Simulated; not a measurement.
# Ge: N on a Ge site, part 2 of 3

What does N on a Ge site do to the electrons of Ge (P6_3/mmc host)? The defect is relaxed in a supercell and its densities are compared with the perfect crystal's.

DFT PBE, scalar-relativistic, plane waves, PAW. Earlier steps stand in the parts before.

**4. The neutral defect**

The input, input.yaml:

```yaml
crystal:
  lattice:
    - [-5.996379, 3.462011, 6.599378]
    - [5.996379, -3.462011, 6.599378]
    - [5.996379, 10.386033, -6.599378]
  atoms:
    - { symbol: "N", position: [0.6967428265, 0.3638700754, -1.09162e-05], spin: 0.2 }
    - { symbol: Ge, position: [0.1943034431, 0.8632991926, 0.0001023709] }
    - { symbol: Ge, position: [0.02484939, 0.2014495243, 0.1630386294] }
    - { symbol: Ge, position: [0.5317328691, 0.6914676221, 0.1585961492] }
    - { symbol: Ge, position: [0.3624154598, 0.0299380568, 0.3307840894] }
    - { symbol: Ge, position: [0.8640022008, 0.5269001728, 0.3250330852] }
    - { symbol: Ge, position: [0.6993693465, 0.8640404032, 0.4986556395] }
    - { symbol: Ge, position: [0.2007278674, 0.3654022224, 0.5013529917] }
    - { symbol: Ge, position: [0.0317442633, 0.6991138688, 0.6692357761] }
    - { symbol: Ge, position: [0.5389463622, 0.2020164333, 0.6751200051] }
    - { symbol: Ge, position: [0.3732886422, 0.5326618319, 0.8413647128] }
    - { symbol: Ge, position: [0.8618393911, 0.0383949863, 0.8369055269] }
    - { symbol: Ge, position: [0.1022850967, 0.4420173887, 7.7235e-05] }
    - { symbol: Ge, position: [0.6167816874, 0.960606142, 1.87631e-05] }
    - { symbol: Ge, position: [0.4545831269, 0.2835962565, 0.1621907712] }
    - { symbol: Ge, position: [0.938761717, 0.7711585506, 0.163167785] }
    - { symbol: Ge, position: [0.7811990638, 0.114683928, 0.3335621695] }
    - { symbol: Ge, position: [0.283767236, 0.615227792, 0.332429743] }
    - { symbol: Ge, position: [0.1166702643, 0.9492727177, 0.5014537983] }
    - { symbol: Ge, position: [0.6152487157, 0.4477756838, 0.4985660383] }
    - { symbol: Ge, position: [0.447716926, 0.7811722472, 0.666532171] }
    - { symbol: Ge, position: [0.9513659435, 0.2828727, 0.6676631578] }
    - { symbol: Ge, position: [0.7755719625, 0.6080337339, 0.8368520904] }
    - { symbol: Ge, position: [0.2925540961, 0.1214066488, 0.8379336941] }
    - { symbol: Ge, position: [0.3812731199, 0.0483281762, 8.03744e-05] }
    - { symbol: Ge, position: [0.8597329501, 0.5267352079, 6.1206e-06], spin: 0.2 }
    - { symbol: Ge, position: [0.7163607483, 0.888030242, 0.1641479201] }
    - { symbol: Ge, position: [0.2226039274, 0.383680394, 0.166863854] }
    - { symbol: Ge, position: [0.0544027927, 0.7192461318, 0.3339392654] }
    - { symbol: Ge, position: [0.5510377789, 0.2189090385, 0.3304187993] }
    - { symbol: Ge, position: [0.3863815811, 0.5521411078, 0.4994670537] }
    - { symbol: Ge, position: [0.8868994973, 0.0527231046, 0.5006191835] }
    - { symbol: Ge, position: [0.7204418695, 0.3853600011, 0.6661341149] }
    - { symbol: Ge, position: [0.2206902691, 0.8885347452, 0.6695873137] }
    - { symbol: Ge, position: [0.0558832276, 0.2169553378, 0.8332543818] }
    - { symbol: Ge, position: [0.5522275532, 0.7238488191, 0.8359190714] }
    - { symbol: Ge, position: [0.7893967027, 0.1684240961, 6.63665e-05], spin: 0.2 }
    - { symbol: Ge, position: [0.2914425623, 0.6320542517, -7.70957e-05] }
    - { symbol: Ge, position: [0.1238595681, 0.9646734165, 0.1628062678] }
    - { symbol: Ge, position: [0.6433630692, 0.456553526, 0.1433220254], spin: 0.2 }
    - { symbol: Ge, position: [0.4715544838, 0.7983920668, 0.3291597753] }
    - { symbol: Ge, position: [0.9701715761, 0.3011653463, 0.3338261254] }
    - { symbol: Ge, position: [0.8024722875, 0.6326449938, 0.4956900345] }
    - { symbol: Ge, position: [0.3068997307, 0.1369743556, 0.504433289] }
    - { symbol: Ge, position: [0.1425508055, 0.4692348342, 0.6709611641] }
    - { symbol: Ge, position: [0.6363050558, 0.9673888171, 0.6661140603] }
    - { symbol: Ge, position: [0.5004726132, 0.3134944048, 0.8568157522], spin: 0.2 }
    - { symbol: Ge, position: [0.9611933305, 0.8018496961, 0.8372926626] }
magnetization:
  spin_polarized: true
basis:
  ecutwfc: 420
  fft_grid_basis: typed
kpoints:
  mp_grid: { grid: [2, 2, 2] }
hamiltonian:
  xc: pbe
  pseudopotentials: { kind: paw }
scf:
  occupations: { method: gaussian, width: 0.05 }
output:
  forces: true
  stress: false
  eigenvalues: true
  bader: true
  write_density: true
  volumetric_format: npy
  populations: true
```

On the command line:

```sh
$ dft run input.yaml --threads 8 --pin off --max-ram 16384MiB --backend cpu --events-out ev --progress --plain --runs-dir out
```

Log, shortened:

```text
Warning: RAYON_NUM_THREADS=8 ignored (pool sized by the plan → 8); use --threads N
[...]
Pseudopotentials: kind: paw
Pseudopotential: N, paw, valence charge 5, recommended cutoff 420 eV (normal), N.paw
Pseudopotential: Ge, paw, valence charge 14, recommended cutoff 420 eV (normal), Ge.paw
Functional definition: PBE
[...]
Crystal: 48 atoms, lattice volume = 1096.000 Å³
Basis set: ecut = 420 eV, 21365 PW (Γ), exchange–correlation on 128×128×192 points (8 copies of the dense FFT grid, shifted against one another)
[...]
WARN: the starting moments were not kept: the SCF closed with an absolute magnetisation of 1.3e-5 μB, where they sum to 1 μB in size (5 sites). That is at most 0.1 of that sum. Measured as dr2_m measures the in/out step, that magnetisation stands 8.4e-12 eV from none, at or under the [...]
    34     Ge     -0.0042     0.0000     0.0000
    35     Ge     -0.0020     0.0000     0.0000
    36     Ge      0.3544     0.0012     0.0000
    37     Ge     -0.0024     0.0000     0.0000
    38     Ge      0.0138     0.0000     0.0000
    39     Ge      0.3580     0.0012     0.0000
    40     Ge      0.0023     0.0000     0.0000
    41     Ge     -0.0080     0.0000     0.0000
    42     Ge      0.0026     0.0000     0.0000
    43     Ge      0.0026     0.0000     0.0000
    44     Ge      0.0025     0.0000     0.0000
    45     Ge     -0.0080     0.0000     0.0000
    46     Ge      0.3599     0.0013     0.0000
    47     Ge      0.0135     0.0000     0.0000
  estimated error of the sums over rays = 5.3e-4 e
```

Wall time 6.1 min (8 threads of AMD EPYC 7R43 (Zen 3), shared host); peak memory 12 GiB.

Density of the defect cell less that of the perfect one in a lattice plane of the grid's cell (edges 9.57 and 9.57 Å, at 0.000 of the third edge), which holds N and Ge.

Ten even steps from ' ' (-30.95 e/Å³) to '@' (17.83 e/Å³):
```
****************************++++****************
**********++****************++++****************
********##**************************************
************************************************
************************************************
************************************************
************##**==******************************
**************##++************************++++**
****************************************%%--::**
******++********************************@@@@****
****%%--++**************************************
****##**************************++--************
********************************--  ************
************************************************
************************************************
************************************##@@##******
************************************##**==******
**************************************--==******
********************++**************************
******************************##****************
```
Columns run along the first of these edges and rows up along the second, over one cell in 24 and 20 even steps from the bottom left corner. Atoms in the plane (fractional): N at (0.70, 0.36), Ge at (0.19, 0.86), Ge at (0.10, 0.44), Ge at (0.62, 0.96), Ge at (0.38, 0.05), Ge at (0.86, 0.53), Ge at (0.79, 0.17), Ge at (0.29, 0.63).

**5. Energy-resolved densities of the defect cell**

input.yaml: that of step 4 with these lines changed.

```diff
@@ -6,3 +6,3 @@
   atoms:
-    - { symbol: "N", position: [0.6967428265, 0.3638700754, -1.09162e-05], spin: 0.2 }
+    - { symbol: "N", position: [0.6967428265, 0.3638700754, -1.09162e-05] }
     - { symbol: Ge, position: [0.1943034431, 0.8632991926, 0.0001023709] }
@@ -31,3 +31,3 @@
     - { symbol: Ge, position: [0.3812731199, 0.0483281762, 8.03744e-05] }
-    - { symbol: Ge, position: [0.8597329501, 0.5267352079, 6.1206e-06], spin: 0.2 }
+    - { symbol: Ge, position: [0.8597329501, 0.5267352079, 6.1206e-06] }
     - { symbol: Ge, position: [0.7163607483, 0.888030242, 0.1641479201] }
@@ -42,6 +42,6 @@
     - { symbol: Ge, position: [0.5522275532, 0.7238488191, 0.8359190714] }
-    - { symbol: Ge, position: [0.7893967027, 0.1684240961, 6.63665e-05], spin: 0.2 }
+    - { symbol: Ge, position: [0.7893967027, 0.1684240961, 6.63665e-05] }
     - { symbol: Ge, position: [0.2914425623, 0.6320542517, -7.70957e-05] }
     - { symbol: Ge, position: [0.1238595681, 0.9646734165, 0.1628062678] }
-    - { symbol: Ge, position: [0.6433630692, 0.456553526, 0.1433220254], spin: 0.2 }
+    - { symbol: Ge, position: [0.6433630692, 0.456553526, 0.1433220254] }
     - { symbol: Ge, position: [0.4715544838, 0.7983920668, 0.3291597753] }
@@ -52,3 +52,3 @@
     - { symbol: Ge, position: [0.6363050558, 0.9673888171, 0.6661140603] }
-    - { symbol: Ge, position: [0.5004726132, 0.3134944048, 0.8568157522], spin: 0.2 }
+    - { symbol: Ge, position: [0.5004726132, 0.3134944048, 0.8568157522] }
     - { symbol: Ge, position: [0.9611933305, 0.8018496961, 0.8372926626] }
@@ -66,2 +66,3 @@
   occupations: { method: gaussian, width: 0.05 }
+  n_extra_bands: 18
 output:
@@ -70,5 +71,20 @@
   eigenvalues: true
-  bader: true
-  write_density: true
+  bader: false
+  write_density: false
   volumetric_format: npy
   populations: true
+  band_densities:
+    - { e_range: [-0.25, 0.25] }
+    - { e_range: [-1.2, 0.0] }
+    - { e_range: [0.0, 1.2] }
+  dos:
+    e_range: [-30, 8]
+    de: 0.02
+    method: { smearing: { sigma: 0.03, scheme: gaussian } }
+    projected: { site_lists: { Ge: [Ge], "N": ["N"] } }
+checkpoint:
+  read: start.run
+  write: ck
+  compress: false
+  write_wavefunctions: false
+  write_every: 100000
```

On the command line:

```sh
$ dft run input.yaml --threads 8 --pin off --max-ram 16384MiB --backend cpu --events-out ev --progress --plain --runs-dir out
```

Log, shortened:

```text
Warning: checkpoint.read: spin seed differs: saved 0473ac70042d…, current 083a080d8c0e…; the loaded state replaces the seed-built initial guess (but the starting_ns of a DFT+U solve that opens without the state's occupation matrices), so the run may converge into the producing seed's [...]
Warning: RAYON_NUM_THREADS=8 ignored (pool sized by the plan → 8); use --threads N
scf.n_extra_bands = 18 over 332 filled bands (N_el = 663.0): the run solves 350 bands
[...]
Pseudopotentials: kind: paw
Pseudopotential: N, paw, valence charge 5, recommended cutoff 420 eV (normal), N.paw
[...]
    40     Ge     13.9787    -0.0000
    41     Ge     13.9835     0.0000
    42     Ge     13.9797    -0.0000
    43     Ge     13.9797    -0.0000
    44     Ge     13.9786    -0.0000
    45     Ge     13.9835     0.0000
    46     Ge     13.7556    -0.0000
    47     Ge     13.9721    -0.0000
  spilling = 0.001476 (of n_electrons = 663.000000)
--- Band densities, each state counted as filled ---
  window                                       electrons  max residual (eV)  cut levels
  e_range: [-0.25, 0.25]             1.250000 + 1.250000             1.7e-6           0
  e_range: [-1.2, 0]                 4.750000 + 4.750000             2.5e-6           0
  e_range: [0, 1.2]                  7.250000 + 7.250000             1.2e-6           0
```

Wall time 8.1 min (8 threads of AMD EPYC 7R43 (Zen 3), shared host); peak memory 14 GiB.

A state near the Fermi level.

The state is partly localised: about 30 % lies on the atoms within 3.2 Å of the site, which are 10 % of all atoms; the largest shares are on four Ge atoms 2.1 Å from the site (25 % together) and the N atom at the site (under 10 %).
Its character is Ge 4p (75 %) and Ge 4s (20 %).
The perfect supercell's gap is 0.1 eV at this level.

[end of part 2 of 3]
